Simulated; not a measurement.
**NbN: stress in a strained cell**

NbN is deformed so: equal xx and yy strain of -3 %. What stress and forces result, by LAPW, PAW and all-electron datasets made for the crystal?

Program: an electronic-structure code. Level of theory: DFT PBE, scalar-relativistic. These are calculated values, not measurements.

**1. The starting structure**

Symmetry: Fm-3m, No. 225, cubic system. The conventional cell has a = 4.389 Å, b = 4.389 Å, c = 4.389 Å, α = 90.00°, β = 90.00°, γ = 90.00°. Around Nb (site symmetry m-3m) lie 6 N at 2.19 Å. N (site symmetry m-3m) is surrounded by 6 Nb at 2.19 Å.

Coordinates:

```cif
data_structure
_symmetry_space_group_name_H-M 'Fm-3m'
_symmetry_Int_Tables_number 225
_cell_length_a 4.3890
_cell_length_b 4.3890
_cell_length_c 4.3890
_cell_angle_alpha 90.000
_cell_angle_beta 90.000
_cell_angle_gamma 90.000
_cell_volume 84.55
loop_
_atom_site_label
_atom_site_type_symbol
_atom_site_symmetry_multiplicity
_atom_site_Wyckoff_symbol
_atom_site_fract_x
_atom_site_fract_y
_atom_site_fract_z
_atom_site_occupancy
Nb1 Nb 4 b 0.50000 0.00000 0.00000 1
N1 N 4 a 0.00000 0.00000 0.00000 1
```

The file gives the conventional cell by its symmetry; the runs use the cell typed in the input.

Atoms are numbered in the order of the input: Nb1, N2.

**2. The deformed structure**

Space group Fm-3m before, I4/mmm after.

**3. Full-potential LAPW**

Contents of input.yaml:

```yaml
crystal:
  lattice:
    - [0.0, 2.128665, 2.1945]
    - [2.128665, 0.0, 2.1945]
    - [2.128665, 2.128665, 0.0]
  atoms:
    - { symbol: Nb, position: [0.5, 0.5, 0.5] }
    - { symbol: "N", position: [0.0, 0.0, 0.0] }
kpoints:
  mp_grid: { grid: [13, 13, 13] }
  band_path:
    path:
      - [0.0, 0.0, 0.0]
      - [0.0, 0.5, 0.5]
      - [0.25, 0.75, 0.5]
      - [0.0, 0.5, 0.0]
      - [0.0, 0.0, 0.0]
      - [0.5, 0.5, 0.0]
      - [0.3676125, 0.6323875, 0.0]
      - [-0.3676125, 0.3676125, 0.0]
      - [0.0, 0.0, 0.0]
    npoints: 5
scf:
  occupations: { method: fermi_dirac, width: 0.08 }
hamiltonian:
  xc: pbe
  pseudopotentials: { kind: all_electron, lapw: { basis_error: 0.00025 } }
output:
  forces: true
  stress: true
  eigenvalues: true
```

Launch:

```
dft run input.yaml --threads 1 --pin off --max-ram 3072MiB --backend cpu --events-out ev --progress --plain --runs-dir out
```

The program printed:

```text
LAPW: plane waves up to 10.080 Å⁻¹, error target 2.5e-4 eV per atom; small_component_spin mean_spin; N in spheres of 0.973 Å, 7 of its electrons in bands, Dirac shells []; Nb in spheres of 1.156 Å, 31 of its electrons in bands, Dirac shells []
Engine: dft
Pseudopotentials: kind: all_electron
Pseudopotential: Nb, LAPW, valence charge 31, Koelling and Harmon's equation, gaussian nucleus
Pseudopotential: N, LAPW, valence charge 7, Koelling and Harmon's equation, gaussian nucleus
Functional definition: PBE
  parameter kappa = 0.804
  parameter beta = 0.06672455060314922
  exchange = pbe_x(kappa = kappa, mu = beta*pi^2/3)
  correlation = pbe_c(beta = beta)
Crystal: 2 atoms, lattice volume = 19.888 Å³
Basis set: ecut = 387.13666392284387 eV, 331 PW (Γ), exchange–correlation at level 2
Bands: 23, of which v1, the nominal top of the filled ones, is band 19 counted from 1 (18 counted from 0)
Symmetry: 16 space group operations
Space group: I4/mmm (ITA 139), of the structure as read, at distance tolerance 2.7e-5 Å
k-points: 196 of 2197
Non-local potential: Nb, projectors of the file, none
Non-local potential: N, projectors of the file, none
Initial density: superposition of atomic densities (chi_scale 0.1, normalization cell, long waves kept (reshape's long-wave potential 0.00 eV rms))
Initial wavefunctions: plane waves of lowest kinetic energy (no species holds an atomic orbital)
Functional: x = pbe(κ = 0.804, μ = 0.2195149727645171), c = pbe(β = 0.06672455060314922)
iter 1 solved again at ethr=1.91e-2 eV; its pass at ethr=1.00e-1 eV (dr2=7.24e0 eV) is discarded
SCF iter   1: F=—  HF=-105441.000497 eV  |F-HF|=—  |Δ(HF+E_count)|=         —  Δρ=1.75e-1  dr2=7.24e0  ethr=1.91e-2  ⟨swp⟩=2.0  Hψ=30217  notcnv=0
preconditioner: auto → Kerker (q_TF=auto, 3.039 Å⁻¹)  [metal: Δε(μ)=0.041 eV  Ē_g=20.770 eV  σ=0.080 eV  W_gap=0.12  n_scr=14 (ndim 8)  ℏωp=33.3 eV  f_vac=0.000  D(μ)=0.71/eV (n_scr^D=8)]
iter 2 solved again at ethr=4.98e-4 eV; its pass at ethr=1.90e-2 eV (dr2=1.89e-1 eV) is discarded
SCF iter   2: F=—  HF=-105437.716207 eV  |F-HF|=—  |Δ(HF+E_count)|=    3.28e0  Δρ=3.15e-2  dr2=1.89e-1  ethr=4.98e-4  ⟨swp⟩=2.1  Hψ=50139  notcnv=0
automatic band count: the SCF goes on with 27 bands, as 23 were too few: the levels above may hold too much charge
SCF iter   3: F=—  HF=-105437.678901 eV  |F-HF|=—  |Δ(HF+E_count)|=         —  Δρ=4.27e-2  dr2=4.89e-1  ethr=4.98e-4  ⟨swp⟩=2.1  Hψ=16249  notcnv=0
the basis was enlarged: its passes take 391.7 KiB over the memory plan, 1 of 1 planned eigensolver slots
SCF iter   4: F=—  HF=-105437.617404 eV  |F-HF|=—  |Δ(HF+E_count)|=   6.15e-2  Δρ=7.37e-3  dr2=4.08e-3  ethr=4.98e-4  ⟨swp⟩=2.0  Hψ=16044  notcnv=0
SCF iter   5: F=—  HF=-105437.613066 eV  |F-HF|=—  |Δ(HF+E_count)|=   4.34e-3  Δρ=2.94e-3  dr2=1.92e-3  ethr=1.07e-5  ⟨swp⟩=2.4  Hψ=14899  notcnv=0
SCF iter   6: F=—  HF=-105437.611847 eV  |F-HF|=—  |Δ(HF+E_count)|=   1.22e-3  Δρ=1.36e-3  dr2=4.87e-4  ethr=5.05e-6  ⟨swp⟩=2.0  Hψ=14797  notcnv=0
SCF iter   7: F=—  HF=-105437.611754 eV  |F-HF|=—  |Δ(HF+E_count)|=   9.30e-5  Δρ=3.07e-4  dr2=1.40e-5  ethr=1.28e-6  ⟨swp⟩=2.0  Hψ=14797  notcnv=0
SCF iter   8: F=—  HF=-105437.611751 eV  |F-HF|=—  |Δ(HF+E_count)|=   3.19e-6  Δρ=7.75e-5  dr2=1.34e-6  ethr=3.67e-8  ⟨swp⟩=2.0  Hψ=14797  notcnv=0
SCF iter   9: F=—  HF=-105437.611750 eV  |F-HF|=—  |Δ(HF+E_count)|=   3.85e-7  Δρ=3.35e-5  dr2=2.68e-7  ethr=3.53e-9  ⟨swp⟩=2.0  Hψ=14797  notcnv=0
SCF iter  10: F=-105437.611750 eV  HF=-105437.611750 eV  |F-HF|=9.85e-9  |Δ(HF+E_count)|=   9.37e-8  Δρ=7.42e-6  dr2=1.30e-8  ethr=7.05e-10  ⟨swp⟩=2.0  Hψ=14797  notcnv=0
SCF 1 converged in 10 iterations: F = -105437.611750 eV  dr2 = 1.30e-8
NSCF: frozen V_eff on 41 k-points
SCF converged after 10 iterations
Free energy (F): -105437.611750 eV
Harris-Foulkes:  -105437.611750 eV  (|F-HF|=9.85e-9)
Internal energy: -105437.593637 eV  (E = F + TS)
E sigma→0 (E₀):  -105437.602693 eV
Entropy (-TS):   -0.018113 eV (-9.057 meV/atom)
Fermi energy:    24.105035 eV
--- Per-component energies (eV) ---
  E_band       = -5101.841588
  E_kinetic    = 109039.833187
  E_xc         = -3431.023315
  E_electrostatic = -211046.403509  (all electrons and nuclei)
  E_smearing   = -0.018113  (= −TS)
  E_closure    = 0.000000  (closes the sum)
  E_atoms      = -105417.290638  (free atoms, spherical and without spin; not in F)
  Σ components = -105437.611750   (vs F -105437.611750, Δ=0.00e0)
  Basis errors (estimates in eV, not in F): energy 1.1e-4 per atom: plane waves 9.6e-5 (5.2e-5 summed), levels above the bands 3.3e-93, relativity 9.0e-9, radial functions 1.2e-5, core shells 8.1e-13; eigenvalues (radial functions only) 1.0e-5; not estimated: angular momenta, meshes, grids; target (lapw.basis_error) 2.5e-4; muffin-tin radii N 0.973 Å, Nb 1.156 Å
--- Forces (eV/Å), atoms counted from 1 ---
  atom   1  Nb     0.00000000    -0.00000000    -0.00000000
  atom   2  N     -0.00000000     0.00000000     0.00000000
  max |Σ_I F_I| component: 4.73e-30 eV/Å
--- Stress (GPa, compression-positive) ---
       39.159032       0.000000       0.000000
        0.000000      39.159032       0.000000
        0.000000       0.000000      15.825017
  P = ⅓ Tr σ = 31.3810 GPa (313.810 kbar)
--- Band table (eV; the first three rows and the last of 196) ---
  k-point 0: bands = ["-412.3653", "-353.9011", "-320.2511", "-320.2466", "-320.2466", "-169.8474", "-169.8418", "-169.8255", "-169.8255", "-169.8229", "-32.2467", "-7.8394", "-7.8394", "-7.8345", "6.0754", "20.4575", "20.6262", "20.6262", "21.6741", "22.0467", "22.0467", "23.6954", "24.1583", "28.0278", "33.4341", "47.6654", "47.6654"]
  k-point 1: bands = ["-412.3653", "-353.9011", "-320.2511", "-320.2466", "-320.2466", "-169.8474", "-169.8418", "-169.8255", "-169.8255", "-169.8229", "-32.2365", "-7.9226", "-7.8441", "-7.8440", "6.2238", "19.8219", "19.9786", "20.0692", "22.0020", "22.2557", "22.3640", "24.3276", "24.8155", "28.3748", "33.8600", "46.3925", "46.9332"]
  k-point 2: bands = ["-412.3653", "-353.9011", "-320.2511", "-320.2466", "-320.2466", "-169.8474", "-169.8418", "-169.8255", "-169.8255", "-169.8229", "-32.2080", "-8.1508", "-7.8667", "-7.8571", "6.6376", "18.5823", "18.9766", "19.0746", "22.5630", "22.7286", "22.8519", "25.6901", "26.2361", "29.2271", "34.9742", "44.2913", "45.0498"]
  k-point 195: bands = ["-412.3653", "-353.9011", "-320.2511", "-320.2466", "-320.2466", "-169.8474", "-169.8418", "-169.8255", "-169.8255", "-169.8229", "-32.0209", "-8.8936", "-8.2669", "-8.2120", "6.7751", "18.0177", "18.4203", "19.7643", "20.2961", "26.3062", "27.1274", "27.1518", "28.6712", "34.1618", "34.7415", "40.6528", "41.1671"]
```

It took 58 s on 1 thread of Arm Neoverse V1, shared host; peak memory 0.78 GiB.

Read from it: pressure 31.38 GPa; no gap.

**4. Frozen-core PAW**

Contents of input.yaml:

```yaml
crystal:
  lattice:
    - [0.0, 2.128665, 2.1945]
    - [2.128665, 0.0, 2.1945]
    - [2.128665, 2.128665, 0.0]
  atoms:
    - { symbol: Nb, position: [0.5, 0.5, 0.5] }
    - { symbol: "N", position: [0.0, 0.0, 0.0] }
kpoints:
  mp_grid: { grid: [13, 13, 13] }
scf:
  occupations: { method: fermi_dirac, width: 0.08 }
hamiltonian:
  xc: pbe
  pseudopotentials: { kind: paw }
output:
  forces: true
  stress: true
  eigenvalues: true
  efg: { contact_densities: true }
  write_density: true
  write_potential: true
  elf: true
  volumetric_format: npy
```

Launch:

```
dft run input.yaml --threads 1 --pin off --max-ram 3072MiB --backend cpu --events-out ev --progress --plain --runs-dir out
```

The program printed:

```text
Nb: output.efg is read without spin–orbit coupling, which moves field gradients at and beside such atoms by some per cent and up to a factor of two; PAW files take it under magnetization.noncollinear and magnetization.spin_orbit
[... 1 set-up line as earlier in the session ...]
Pseudopotentials: kind: paw
Pseudopotential: Nb, paw, valence charge 13, recommended cutoff 420 eV (normal)
Pseudopotential: N, paw, valence charge 5, recommended cutoff 420 eV (normal)
[... 5 set-up lines as earlier in the session ...]
Crystal: 2 atoms, lattice volume = 19.888 Å³
Basis set: ecut = 420 eV, 371 PW (Γ), exchange–correlation on 48×48×48 points (8 copies of the dense FFT grid, shifted against one another)
Bands: 13, of which v1, the nominal top of the filled ones, is band 9 counted from 1 (8 counted from 0)
[... 2 set-up lines as earlier in the session ...]
k-points: 196 of 2197
Non-local potential: Nb, projectors of the file, l = 0: 3, l = 1: 2, l = 2: 2, l = 3: 1
Non-local potential: N, projectors of the file, l = 0: 2, l = 1: 2, l = 2: 1
PAW form: soft (Blöchl's): semilocal exchange-correlation on the pseudo side does not see the compensation charge
PAW one-centre angular grid: Nb, 590 points (default); XC on 64 Gauss nodes
PAW one-centre angular grid: N, 110 points (default); XC on 64 Gauss nodes
Initial density: superposition of atomic densities (neutral atoms: chi_scale 0, normalization atom), corrected by the library's trained network
Initial wavefunctions: pseudopotential atomic-orbital guess
[... 1 set-up line as earlier in the session ...]
SCF iter   1: F=—  HF=-4938.040859 eV  |F-HF|=—  |Δ(HF+E_count)|=         —  Δρ=2.40e-3  dr2=5.77e-4  ethr=1.77e-3  ⟨swp⟩=5.0  Hψ=30196  notcnv=0  defer=15
automatic band count: the SCF goes on with 17 bands, as 13 were too few: the levels above may hold too much charge
preconditioner: auto → none  [metal: Δε(μ)=0.011 eV  Ē_g=25.093 eV  σ=0.080 eV  W_gap=0.03  n_scr=8 (ndim 8)  ℏωp=33.3 eV  f_vac=0.000  D(μ)=0.87/eV (n_scr^D=8)  sad-step TF]
SCF iter   2: F=—  HF=-4938.040843 eV  |F-HF|=—  |Δ(HF+E_count)|=   1.55e-5  Δρ=1.44e-3  dr2=2.46e-4  ethr=3.20e-6  ⟨swp⟩=2.0  Hψ=5555  notcnv=0  defer=32
SCF iter   3: F=—  HF=-4938.040902 eV  |F-HF|=—  |Δ(HF+E_count)|=   5.85e-5  Δρ=1.60e-4  dr2=3.84e-6  ethr=1.37e-6  ⟨swp⟩=2.4  Hψ=4065  notcnv=0  defer=32
SCF iter   4: F=—  HF=-4938.040900 eV  |F-HF|=—  |Δ(HF+E_count)|=   1.44e-6  Δρ=4.17e-5  dr2=1.95e-7  ethr=2.13e-8  ⟨swp⟩=2.1  Hψ=4691  notcnv=0  defer=32
iter 5 did not close the SCF: its close was put off for the readings that it lacked (scf_convergence_deferred on its scf_iter line)
SCF iter   5: F=-4938.040900 eV  HF=-4938.040900 eV  |F-HF|=6.64e-10  |Δ(HF+E_count)|=   1.27e-8  Δρ=8.15e-6  dr2=5.86e-9  ethr=1.08e-9  ⟨swp⟩=2.2  Hψ=4522  notcnv=0  defer=32
SCF iter   6: F=-4938.040900 eV  HF=-4938.040900 eV  |F-HF|=7.28e-12  |Δ(HF+E_count)|=  9.42e-10  Δρ=8.16e-7  dr2=5.32e-11  ethr=3.26e-11  ⟨swp⟩=7.3  Hψ=17540  notcnv=0
SCF 1 converged in 6 iterations: F = -4938.040900 eV  dr2 = 5.32e-11
SCF converged after 6 iterations
Free energy (F): -4938.040900 eV
Harris-Foulkes:  -4938.040900 eV  (|F-HF|=7.28e-12)
Internal energy: -4938.022766 eV  (E = F + TS)
E sigma→0 (E₀):  -4938.031833 eV
Entropy (-TS):   -0.018135 eV (-9.067 meV/atom)
Fermi energy:    22.100576 eV
--- Per-component energies (eV) ---
  E_band       = 14.440818
  E_kinetic    = 534.825901
  E_local      = -679.143541  (includes V_loc(G=0)·N_el)
  E_nonlocal   = 164.212117
  E_hartree    = 207.532740
  E_xc         = -239.077811
  E_vxc        = -294.096313  (∫ρ·V_xc dr)
  E_paw        = -3200.582206  (= ΣΔE_a)
  E_vpaw       = -126.422803  (= ΣTr[D̂ρ^β])
  E_aug_tail   = 0.000105  (compensation charges beyond the density's cutoff)
  E_ewald      = -1725.790071
  E_smearing   = -0.018135  (= −TS)
  E_closure    = 0.000000  (closes the sum)
  Σ components = -4938.040900   (vs F -4938.040900, Δ=0.00e0)
--- Forces (eV/Å), atoms counted from 1 ---
  atom   1  Nb     0.00000000     0.00000000     0.00000000
  atom   2  N     -0.00000000    -0.00000000     0.00000000
  max |Σ_I F_I| component: 2.37e-29 eV/Å
--- Stress (GPa, compression-positive) ---
       39.196430       0.000000       0.000000
        0.000000      39.196430       0.000000
        0.000000      -0.000000      15.860515
  P = ⅓ Tr σ = 31.4178 GPa (314.178 kbar)
--- PAW observables at the nuclei: V_zz in 10²¹ V/m², potentials from the cell's mean, atoms counted from 1 ---
  atom   1  Nb V_zz =    +5.840363   η = 0.0000   by run symmetry: allowed
            electrostatic potential = -6147.442276 V   contact ρ = 540904.689848 e/Å³
  atom   2  N  V_zz =    +1.097371   η = 0.0000   by run symmetry: allowed
            electrostatic potential = -527.930333 V   contact ρ = 1414.376527 e/Å³
--- Band table (eV; the first three rows and the last of 196) ---
  k-point 0: bands = ["-34.2480", "-9.8435", "-9.8435", "-9.8383", "4.0685", "18.4536", "18.6237", "18.6237", "19.6724", "20.0446", "20.0446", "21.6957", "22.1598", "26.0087", "31.4209", "45.6579", "45.6579"]
  k-point 1: bands = ["-34.2377", "-9.9267", "-9.8482", "-9.8479", "4.2171", "17.8184", "17.9753", "18.0663", "20.0001", "20.2534", "20.3616", "22.3272", "22.8163", "26.3562", "31.8466", "44.3838", "44.9264"]
  k-point 2: bands = ["-34.2091", "-10.1549", "-9.8704", "-9.8611", "4.6312", "16.5787", "16.9729", "17.0714", "20.5606", "20.7258", "20.8494", "23.6884", "24.2356", "27.2098", "32.9608", "42.2800", "43.0440"]
  k-point 195: bands = ["-34.0214", "-10.8970", "-10.2709", "-10.2160", "4.7700", "16.0140", "16.4194", "17.7607", "18.2933", "24.3063", "25.1225", "25.1468", "26.6605", "32.1542", "32.7368", "38.6407", "39.1547"]
```

Run time: 7.4 s. Hardware: 1 thread of Arm Neoverse V1, shared host; peak memory 0.4 GiB.

This run gives: pressure 31.42 GPa; no gap; Vzz Nb1 5.84 (η = 0.00), N2 1.10 (η = 0.00) (10²¹ V/m²).

The fields are shown in the conventional cell of this run's space group, carried over from its grid by interpolation.

Density in a lattice plane of the grid's cell (edges 3.01 and 4.39 Å, at 0.000 of the third edge), which holds Nb and N.

Ten even steps from '0' (0.16 e/Å³) to '9' (5.17 e/Å³):
```
6652100000001256
4431100000001134
2211000000000112
1100000000000001
0000000000000000
1110000000000011
5432000000000234
8874100000001478
9996310000013699
8997310000013799
9996310000013699
8874100000001478
5432000000000234
1110000000000011
0000000000000000
1100000000000001
2211000000000112
4431100000001134
6652100000001256
6653100000001356
```
Columns run along the first of these edges and rows up along the second, over one cell in 16 and 20 even steps from the bottom left corner. Atoms in the plane (fractional): Nb at (0.00, 0.50), N at (0.00, 0.00).

ELF in the same plane.

Values, 12 rows by 8 columns:
```
0.54 0.77 0.72 0.32 0.19 0.32 0.72 0.77
0.76 0.70 0.49 0.24 0.18 0.24 0.49 0.70
0.16 0.16 0.17 0.18 0.17 0.18 0.17 0.16
0.61 0.54 0.25 0.15 0.18 0.15 0.25 0.54
0.61 0.79 0.59 0.15 0.19 0.15 0.59 0.79
0.05 0.65 0.68 0.16 0.19 0.16 0.68 0.65
0.61 0.79 0.59 0.15 0.19 0.15 0.59 0.79
0.61 0.54 0.25 0.15 0.18 0.15 0.25 0.54
0.16 0.16 0.17 0.18 0.17 0.18 0.17 0.16
0.76 0.70 0.49 0.24 0.18 0.24 0.49 0.70
0.54 0.77 0.72 0.32 0.19 0.32 0.72 0.77
0.01 0.59 0.78 0.35 0.18 0.35 0.78 0.59
```
Columns run along the first of these edges and rows up along the second, over one cell in 8 and 12 even steps from the bottom left corner. Atoms in the plane (fractional): Nb at (0.00, 0.50), N at (0.00, 0.00).

Both are smooth fields of the valence electrons: close to the nuclei they are not physical.

Maxima of ELF outside the ion cores: 0.81 in the shell around N, 0.6 Å from N.

[end of part 1 of 2]
